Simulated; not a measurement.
# Ba: a listed cell, distorted in several ways, part 2 of 2

How do energy, forces, pressure and gap of Ba change under random distortions, further strains and shifts, swapped elements, distortions that keep the symmetry? Each case is one self-consistent run.

DFT PBEsol, scalar-relativistic, plane waves, PAW. The steps go on from the part before.

### Step 6. Changed: ecutwfc 800 eV, xc_grid 4

The input, input.yaml:

```yaml
crystal:
  lattice:
    - [4.1778243249, 0.0, 0.0]
    - [-2.0889121625, 3.6181019979, 0.0]
    - [0.0, 0.0, 3.7332788858]
  atoms:
    - { symbol: Ba, position: [0.0, 0.0, 0.0] }
basis:
  ecutwfc: "800 eV"
  xc_grid: 4
kpoints:
  mp_grid: { grid: [12, 12, 12] }
hamiltonian:
  xc: pbesol
scf:
  occupations: { method: gaussian, width: 0.1 }
output:
  forces: true
  eigenvalues: true
  stress: true
```

Launch:

```bash
$ dft run input.yaml --threads 1 --pin off --max-ram 1331MiB --backend cpu --events-out ev --progress --plain --runs-dir out
```

Standard output:

```text
Warning: RAYON_NUM_THREADS=1 ignored (pool sized by the plan → 1); use --threads N
Engine: dft, x86_64-unknown-linux-gnu
Pseudopotentials: kind: paw
Pseudopotential: Ba, paw, valence charge 10, recommended cutoff 420 eV (normal), Ba.paw
Functional definition: PBEsol
  exchange = pbesol_x
  correlation = pbesol_c
Crystal: 1 atoms, lattice volume = 56.431 Å³
Basis set: ecut = 800 eV, 2897 PW (Γ), exchange–correlation on 160×160×144 points (64 copies of the dense FFT grid, shifted against one another)
Bands: 9, of which v1, the nominal top of the filled ones, is band 5 counted from 1 (4 counted from 0)
Symmetry: 24 space group operations
Space group: P6/mmm (ITA 191), of the structure as read, at distance tolerance 3.8e-5 Å
k-points: 133 of 1728
Non-local potential: Ba, projectors of the file, l = 0: 3, l = 1: 2, l = 2: 2, l = 3: 2
PAW form: soft (Blöchl's): semilocal exchange-correlation on the pseudo side does not see the compensation charge
PAW frozen core: Ba, regenerated for the run's functional, and the local potential with it (the file was generated under x = pbe(κ = 0.804, μ = 0.2195149727645171), c = pbe(β = 0.06672455060314922))
PAW one-centre angular grid: Ba, 194 points (default); XC on 64 Gauss nodes
Initial density: superposition of atomic densities (neutral atoms: chi_scale 0, normalization atom), corrected by the library's trained network
Initial wavefunctions: pseudopotential atomic-orbital guess
Functional: x = pbesol(κ = 0.804, μ = 0.12345679012345678), c = pbesol(β = 0.046)
SCF iter   1: F=—  HF=-5862.437969 eV  |F-HF|=—  |Δ(HF+E_count)|=         —  Δρ=1.82e-3  dr2=2.90e-3  ethr=1.77e-3  ⟨swp⟩=7.3  Hψ=11595  notcnv=0
preconditioner: auto → none  [metal: Δε(μ)=0.001 eV  Ē_g=2.848 eV  σ=0.100 eV  W_gap=0.00  n_scr=8 (ndim 8)  ℏωp=7.0 eV  f_vac=0.000  D(μ)=1.06/eV (n_scr^D=8)  sad-step TF]
SCF iter   2: F=—  HF=-5862.437900 eV  |F-HF|=—  |Δ(HF+E_count)|=   6.83e-5  Δρ=1.21e-3  dr2=1.58e-3  ethr=2.90e-5  ⟨swp⟩=1.7  Hψ=2500  notcnv=0
SCF iter   3: F=—  HF=-5862.437546 eV  |F-HF|=—  |Δ(HF+E_count)|=   3.55e-4  Δρ=4.37e-4  dr2=1.18e-4  ethr=1.58e-5  ⟨swp⟩=2.8  Hψ=1901  notcnv=0
SCF iter   4: F=—  HF=-5862.437510 eV  |F-HF|=—  |Δ(HF+E_count)|=   3.53e-5  Δρ=1.77e-4  dr2=2.17e-5  ethr=1.18e-6  ⟨swp⟩=2.0  Hψ=1752  notcnv=0
SCF iter   5: F=—  HF=-5862.437507 eV  |F-HF|=—  |Δ(HF+E_count)|=   3.70e-6  Δρ=5.31e-5  dr2=2.54e-6  ethr=2.17e-7  ⟨swp⟩=2.0  Hψ=1869  notcnv=0
SCF iter   6: F=—  HF=-5862.437505 eV  |F-HF|=—  |Δ(HF+E_count)|=   1.05e-6  Δρ=1.63e-5  dr2=2.37e-7  ethr=2.54e-8  ⟨swp⟩=2.2  Hψ=1885  notcnv=0
SCF iter   7: F=-5862.437505 eV  HF=-5862.437505 eV  |F-HF|=1.89e-8  |Δ(HF+E_count)|=   9.16e-8  Δρ=5.83e-6  dr2=2.90e-8  ethr=1.00e-9  ⟨swp⟩=5.7  Hψ=6843  notcnv=0
SCF 1 converged in 7 iterations: F = -5862.437505 eV  dr2 = 2.90e-8
SCF converged after 7 iterations
Free energy (F): -5862.437505 eV
Harris-Foulkes:  -5862.437505 eV  (|F-HF|=1.89e-8)
Internal energy: -5862.432145 eV  (E = F + TS)
E sigma→0 (E₀):  -5862.434825 eV
Entropy (-TS):   -0.005361 eV (-5.361 meV/atom)
Fermi energy:    6.625488 eV
--- Per-component energies (eV) ---
  E_band       = -77.517486
  E_kinetic    = 167.238280
  E_local      = -358.809005  (includes V_loc(G=0)·N_el)
  E_nonlocal   = 58.574846
  E_hartree    = 113.181189
  E_xc         = -165.522800
  E_vxc        = -133.889555  (∫ρ·V_xc dr)
  E_paw        = -5140.526927  (= ΣΔE_a)
  E_vpaw       = -36.997416  (= ΣTr[D̂ρ^β])
  E_aug_tail   = -0.000000  (compensation charges beyond the density's cutoff)
  E_ewald      = -536.719161
  E_core_change = 0.151433  (= ΣΔE_core)
  E_smearing   = -0.005361  (= −TS)
  E_closure    = 0.000000  (closes the sum)
  Σ components = -5862.437505   (vs F -5862.437505, Δ=0.00e0)
--- Forces (eV/Å), atoms counted from 1 ---
  atom   1  Ba    -0.00000000    -0.00000000     0.00000000
  max |Σ_I F_I| component: 2.05e-33 eV/Å
--- Stress (GPa, compression-positive) ---
       -0.434693       0.000000       0.000000
       -0.000000      -0.434693       0.000000
        0.000000       0.000000       0.908400
  P = ⅓ Tr σ = 0.0130 GPa (0.130 kbar)
--- Band table (eV; the first three rows and the last of 133) ---
  k-point 0: bands = ["-22.3469", "-7.1793", "-7.1793", "-6.9912", "3.8500", "6.6089", "8.3588", "8.3588", "11.1570"]
  k-point 1: bands = ["-22.3396", "-7.1717", "-7.1717", "-7.0762", "3.9679", "6.7621", "8.3976", "8.3976", "11.1941"]
  k-point 2: bands = ["-22.3195", "-7.2996", "-7.1509", "-7.1509", "4.2831", "7.1863", "8.5085", "8.5085", "10.8905"]
  k-point 132: bands = ["-22.1683", "-7.9653", "-7.4912", "-7.4912", "6.3417", "6.3417", "8.5892", "8.5892", "11.4035"]
```

Wall time 25 s (1 thread of an x86-64 CPU, shared host); peak memory 0.63 GiB.

```
    run     ending  energy change  pressure (GPa)  gap (eV)  force (eV/Å)  cycles   time
 step 5  converged              0             0.0      0.00          0.00       7  9.2 s
variant  converged  -0.1 meV/atom             0.0      0.00          0.00       7   25 s
```

Changing the cutoff and numerical grids leaves the energy as it was (-0.1 meV/atom). Cost: 25 s against 9.2 s.

### Step 7. Random moves and strain, cell strained

The change: strain xx, yy, zz, yz, xz, xy = +0.7, +2.7, +1.2, -1.1, -0.1, -2.0 %.

The input, input.yaml:

```yaml
crystal:
  lattice:
    - [4.3411913679, -0.086232274, -0.0030181296]
    - [-2.2452750239, 3.8772281255, -0.0389297977]
    - [-0.0027393893, -0.042382266, 3.9612743447]
  atoms:
    - { symbol: Ba, position: [0.0, 0.0, 0.0] }
basis:
  ecutwfc: 420
kpoints:
  mp_grid: { grid: [10, 10, 10] }
hamiltonian:
  xc: pbesol
scf:
  occupations: { method: gaussian, width: 0.1 }
output:
  forces: true
  stress: true
  eigenvalues: true
```

Launch:

```bash
$ dft run input.yaml --threads 1 --pin off --max-ram 1331MiB --backend cpu --events-out ev --progress --plain --runs-dir out
```

Standard output:

```text
Warning: RAYON_NUM_THREADS=1 ignored (pool sized by the plan → 1); use --threads N
[... 6 set-up lines as earlier in the session ...]
Crystal: 1 atoms, lattice volume = 65.901 Å³
Basis set: ecut = 420 eV, 1289 PW (Γ), exchange–correlation on 60×60×54 points (8 copies of the dense FFT grid, shifted against one another)
Bands: 9, of which v1, the nominal top of the filled ones, is band 5 counted from 1 (4 counted from 0)
Symmetry: 2 space group operations
Space group: P-1 (ITA 2), of the structure as read, at distance tolerance 4.0e-5 Å
k-points: 504 of 1000
[... 7 set-up lines as earlier in the session ...]
SCF iter   1: F=—  HF=-5862.406311 eV  |F-HF|=—  |Δ(HF+E_count)|=         —  Δρ=1.68e-3  dr2=2.98e-3  ethr=1.77e-3  ⟨swp⟩=7.6  Hψ=44929  notcnv=0
preconditioner: auto → none  [metal: Δε(μ)=0.010 eV  Ē_g=2.587 eV  σ=0.100 eV  W_gap=0.05  n_scr=8 (ndim 8)  ℏωp=6.5 eV  f_vac=0.000  D(μ)=0.95/eV (n_scr^D=2)  sad-step TF]
SCF iter   2: F=—  HF=-5862.406174 eV  |F-HF|=—  |Δ(HF+E_count)|=   1.37e-4  Δρ=1.06e-3  dr2=1.46e-3  ethr=2.98e-5  ⟨swp⟩=1.7  Hψ=9555  notcnv=0
SCF iter   3: F=—  HF=-5862.405888 eV  |F-HF|=—  |Δ(HF+E_count)|=   2.86e-4  Δρ=2.46e-4  dr2=5.67e-5  ethr=1.46e-5  ⟨swp⟩=3.0  Hψ=6755  notcnv=0
SCF iter   4: F=—  HF=-5862.405866 eV  |F-HF|=—  |Δ(HF+E_count)|=   2.23e-5  Δρ=8.34e-5  dr2=3.72e-6  ethr=5.67e-7  ⟨swp⟩=2.6  Hψ=7394  notcnv=0
SCF iter   5: F=—  HF=-5862.405867 eV  |F-HF|=—  |Δ(HF+E_count)|=   8.30e-7  Δρ=1.71e-5  dr2=2.53e-7  ethr=3.72e-8  ⟨swp⟩=2.0  Hψ=7070  notcnv=0
SCF iter   6: F=-5862.405867 eV  HF=-5862.405867 eV  |F-HF|=8.93e-9  |Δ(HF+E_count)|=   9.92e-8  Δρ=3.96e-6  dr2=1.29e-8  ethr=1.00e-9  ⟨swp⟩=5.5  Hψ=25589  notcnv=0
SCF 1 converged in 6 iterations: F = -5862.405867 eV  dr2 = 1.29e-8
SCF converged after 6 iterations
Free energy (F): -5862.405867 eV
Harris-Foulkes:  -5862.405867 eV  (|F-HF|=8.93e-9)
Internal energy: -5862.401073 eV  (E = F + TS)
E sigma→0 (E₀):  -5862.403470 eV
Entropy (-TS):   -0.004794 eV (-4.794 meV/atom)
Fermi energy:    5.430216 eV
--- Per-component energies (eV) ---
  E_band       = -91.196186
  E_kinetic    = 166.065218
  E_local      = -398.227790  (includes V_loc(G=0)·N_el)
  E_nonlocal   = 58.375908
  E_hartree    = 126.237151
  E_xc         = -164.840565
  E_vxc        = -132.951114  (∫ρ·V_xc dr)
  E_paw        = -5140.445280  (= ΣΔE_a)
  E_vpaw       = -36.934759  (= ΣTr[D̂ρ^β])
  E_aug_tail   = -0.000002  (compensation charges beyond the density's cutoff)
  E_ewald      = -509.717145
  E_core_change = 0.151433  (= ΣΔE_core)
  E_smearing   = -0.004794  (= −TS)
  E_closure    = -0.000000  (closes the sum)
  Σ components = -5862.405867   (vs F -5862.405867, Δ=0.00e0)
--- Forces (eV/Å), atoms counted from 1 ---
  atom   1  Ba     0.00000000     0.00000000     0.00000000
  max |Σ_I F_I| component: 0.00e0 eV/Å
--- Stress (GPa, compression-positive) ---
       -1.175859       0.263447      -0.004225
        0.263447      -1.427484      -0.078848
       -0.004225      -0.078848      -0.483502
  P = ⅓ Tr σ = -1.0289 GPa (-10.289 kbar)
--- Band table (eV; the first three rows and the last of 504) ---
  k-point 0: bands = ["-23.7386", "-8.6835", "-8.6612", "-8.5655", "2.7109", "5.5060", "6.8161", "7.2801", "9.8979"]
  k-point 1: bands = ["-23.7332", "-8.6771", "-8.6550", "-8.6371", "2.8522", "5.6595", "6.8619", "7.3244", "9.6053"]
  k-point 2: bands = ["-23.7191", "-8.8183", "-8.6604", "-8.6385", "3.2297", "6.0489", "6.9891", "7.4475", "8.9161"]
  k-point 503: bands = ["-23.6512", "-9.1820", "-8.9915", "-8.6802", "4.6502", "5.6463", "7.2611", "8.3867", "8.6032"]
```

Wall time 39 s (1 thread of an x86-64 CPU, shared host); peak memory 0.6 GiB.

### Step 8. A distortion that keeps the symmetry

The change: strain xx, yy, zz, yz, xz, xy = -6.4, -6.4, +2.6, +0.0, +0.0, +0.0 %.

The input, input.yaml:

```yaml
crystal:
  lattice:
    - [4.0343769371, 0.0, 0.0]
    - [-2.0171884686, 3.493872916, 0.0]
    - [0.0, 0.0, 4.0139880218]
  atoms:
    - { symbol: Ba, position: [0.0, 0.0, 0.0] }
basis:
  ecutwfc: 420
kpoints:
  mp_grid: { grid: [12, 12, 10] }
hamiltonian:
  xc: pbesol
scf:
  occupations: { method: gaussian, width: 0.1 }
output:
  forces: true
  stress: true
  eigenvalues: true
  populations: true
```

Launch:

```bash
$ dft run input.yaml --threads 1 --pin off --max-ram 1331MiB --backend cpu --events-out ev --progress --plain --runs-dir out
```

Standard output:

```text
Warning: RAYON_NUM_THREADS=1 ignored (pool sized by the plan → 1); use --threads N
[... 6 set-up lines as earlier in the session ...]
Crystal: 1 atoms, lattice volume = 56.580 Å³
Basis set: ecut = 420 eV, 1117 PW (Γ), exchange–correlation on 54×54×54 points (8 copies of the dense FFT grid, shifted against one another)
Bands: 9, of which v1, the nominal top of the filled ones, is band 5 counted from 1 (4 counted from 0)
[... 2 set-up lines as earlier in the session ...]
k-points: 114 of 1440
[... 7 set-up lines as earlier in the session ...]
SCF iter   1: F=—  HF=-5862.421993 eV  |F-HF|=—  |Δ(HF+E_count)|=         —  Δρ=1.50e-3  dr2=1.24e-3  ethr=1.77e-3  ⟨swp⟩=7.2  Hψ=9763  notcnv=0
preconditioner: auto → none  [metal: Δε(μ)=0.047 eV  Ē_g=2.796 eV  σ=0.100 eV  W_gap=0.26  n_scr=8 (ndim 8)  ℏωp=7.0 eV  f_vac=0.000  D(μ)=1.17/eV (n_scr^D=8)  sad-step TF]
SCF iter   2: F=—  HF=-5862.422175 eV  |F-HF|=—  |Δ(HF+E_count)|=   1.82e-4  Δρ=9.65e-4  dr2=6.95e-4  ethr=1.24e-5  ⟨swp⟩=2.4  Hψ=2284  notcnv=0
SCF iter   3: F=—  HF=-5862.422145 eV  |F-HF|=—  |Δ(HF+E_count)|=   3.00e-5  Δρ=3.58e-4  dr2=8.65e-5  ethr=6.95e-6  ⟨swp⟩=2.5  Hψ=1515  notcnv=0  defer=3
SCF iter   4: F=—  HF=-5862.422109 eV  |F-HF|=—  |Δ(HF+E_count)|=   3.60e-5  Δρ=1.27e-4  dr2=1.14e-5  ethr=8.65e-7  ⟨swp⟩=2.0  Hψ=1612  notcnv=0  defer=3
SCF iter   5: F=—  HF=-5862.422106 eV  |F-HF|=—  |Δ(HF+E_count)|=   2.97e-6  Δρ=1.52e-5  dr2=2.03e-7  ethr=1.14e-7  ⟨swp⟩=2.1  Hψ=1554  notcnv=0  defer=3
SCF iter   6: F=—  HF=-5862.422106 eV  |F-HF|=—  |Δ(HF+E_count)|=   4.82e-8  Δρ=1.20e-5  dr2=1.33e-7  ethr=1.00e-9  ⟨swp⟩=5.8  Hψ=6200  notcnv=0
SCF iter   7: F=-5862.422106 eV  HF=-5862.422106 eV  |F-HF|=1.24e-8  |Δ(HF+E_count)|=   5.15e-8  Δρ=4.57e-6  dr2=1.90e-8  ethr=1.00e-9  ⟨swp⟩=4.9  Hψ=4988  notcnv=0
SCF 1 converged in 7 iterations: F = -5862.422106 eV  dr2 = 1.90e-8
SCF converged after 7 iterations
Free energy (F): -5862.422106 eV
Harris-Foulkes:  -5862.422106 eV  (|F-HF|=1.24e-8)
Internal energy: -5862.416248 eV  (E = F + TS)
E sigma→0 (E₀):  -5862.419177 eV
Entropy (-TS):   -0.005857 eV (-5.857 meV/atom)
Fermi energy:    6.551459 eV
--- Per-component energies (eV) ---
  E_band       = -77.468819
  E_kinetic    = 167.308324
  E_local      = -361.068378  (includes V_loc(G=0)·N_el)
  E_nonlocal   = 58.622545
  E_hartree    = 114.285925
  E_xc         = -165.520755
  E_vxc        = -133.897441  (∫ρ·V_xc dr)
  E_paw        = -5140.541439  (= ΣΔE_a)
  E_vpaw       = -37.007938  (= ΣTr[D̂ρ^β])
  E_aug_tail   = -0.000002  (compensation charges beyond the density's cutoff)
  E_ewald      = -535.653902
  E_core_change = 0.151433  (= ΣΔE_core)
  E_smearing   = -0.005857  (= −TS)
  E_closure    = 0.000000  (closes the sum)
  Σ components = -5862.422106   (vs F -5862.422106, Δ=0.00e0)
--- Forces (eV/Å), atoms counted from 1 ---
  atom   1  Ba     0.00000000     0.00000000     0.00000000
  max |Σ_I F_I| component: 2.05e-33 eV/Å
--- Stress (GPa, compression-positive) ---
        0.840034      -0.000000       0.000000
       -0.000000       0.840034       0.000000
        0.000000       0.000000      -1.563611
  P = ⅓ Tr σ = 0.0388 GPa (0.388 kbar)
--- Band table (eV; the first three rows and the last of 114) ---
  k-point 0: bands = ["-22.3272", "-7.1966", "-7.0652", "-7.0652", "3.8307", "6.5970", "8.4890", "8.4890", "11.1682"]
  k-point 1: bands = ["-22.3224", "-7.2636", "-7.0601", "-7.0601", "3.9726", "6.7215", "8.5251", "8.5251", "11.2028"]
  k-point 2: bands = ["-22.3100", "-7.4330", "-7.0466", "-7.0466", "4.3473", "7.0399", "8.6243", "8.6243", "10.9569"]
  k-point 113: bands = ["-22.1731", "-7.6496", "-7.6048", "-7.6048", "6.4928", "6.4928", "8.4153", "8.4153", "11.3597"]
--- Löwdin populations: 1 site ---
  site symbol       q [e]
     0     Ba      9.1637
  spilling = 0.083625 (of n_electrons = 10.000000)
```

Run time: 9.7 s. Hardware: 1 thread of an x86-64 CPU, shared host; peak memory 0.36 GiB.

Per atom:

```
atom  Löwdin electrons
 Ba1              9.16
```

The Löwdin counts miss 0.84 of the 10 electrons, which the atomic orbitals do not span, so they are no charges.

### Step 9. Results

This closing draws on all 2 parts.

```
step                                                case  energy (meV/atom)  pressure (GPa)  largest force (eV/Å)  gap on the mesh (eV)
   3  substitution of an element, cell strained: Ba → Ca                n/a            -2.2                  0.00                  0.00
   5                a distortion that keeps the symmetry               +0.0             0.0                  0.00                  0.00
   7              random moves and strain, cell strained             +31.2*            -1.0                  0.00                  0.00
   8                a distortion that keeps the symmetry             +15.5*             0.0                  0.00                  0.00
```

Energies are counted from step 5, with the smearing taken to zero; a star marks another k mesh, which can shift energies by itself, so starred rows don't rank against the others. Other atoms or functionals have another zero of energy (n/a). A gap of 0.00 means none on the mesh at this level.

**Reading.** With one atom in the cell, moving it shifts the whole crystal, so no force arises from that. The distorted cells of the listed formula and level show no gap on the mesh.
